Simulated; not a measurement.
# Cu3O2: the effect of functional

Crystal: Cu3O2.

```xyz
5
Lattice="-2.0230 2.0230 3.6736 2.0230 -2.0230 3.6736 2.0230 2.0230 -3.6736" Properties=species:S:1:pos:R:3 pbc="T T T"
Cu    0.0000    0.0000    0.0000
Cu    0.0000    2.0230    1.8368
Cu    2.0230    0.0000    1.8368
O     0.0000    2.0230    0.0000
O     2.0230    0.0000    0.0000
```

The cell comes from a database or a generator and needn't be the stable form of this composition.

Alike in all runs:

```yaml
Program: an electronic-structure code
Task: projected density of states
Potentials_or_basis: built-in PAW
k_mesh: 9 × 9 × 9
Occupations: fermi-dirac, width 0.05 eV
Spin: no spin polarisation
```

Task: One run gave: pressure 6.4 GPa. Which functional did it use?
A. BLYP
B. revPBE
C. PBEsol
D. r2SCAN
E. LDA

Result: A.

| functional | cutoff | pressure (GPa) |
| --- | --- | --- |
| LDA | 420 eV (not typed: the program's choice for these potentials) | -11.8 |
| PBEsol | 420 eV (not typed: the program's choice for these potentials) | -6.2 |
| RPBE | 420 eV (not typed: the program's choice for these potentials) | 5.4 |
| revPBE | 420 eV (not typed: the program's choice for these potentials) | 4.1 |
| BLYP | 420 eV (not typed: the program's choice for these potentials) | 6.4 |
| r2SCAN | 500 eV (not typed: the program's choice for these potentials) | -4.6 |

Caveats: an odd number of electrons without spin polarisation forces a metal; a magnetic or distorted state may lie lower; the run has no spin polarisation; semilocal functionals often make such compounds metallic where correlation or magnetic order opens a gap, which also shifts bond lengths; the PAW data sets come from PBE, with cores solved anew for the run's functional, which leaves a small shift of forces and pressure; the density of states is complete only up to the lowest level of the last band computed.

Runs at the PBE level aren't shown here.

Timing: 6 timed runs behind this (inputs of 5 atoms) needed 22 to 50 s of wall time each (median 24 s), on 2 threads of Arm Neoverse V1. Launch command: `dft run input.yaml --threads 2 --pin off --max-ram 5632MiB --backend cpu --events-out ev --progress --plain --runs-dir out`. The hosts were shared, so the times are rough. The program was a development build.
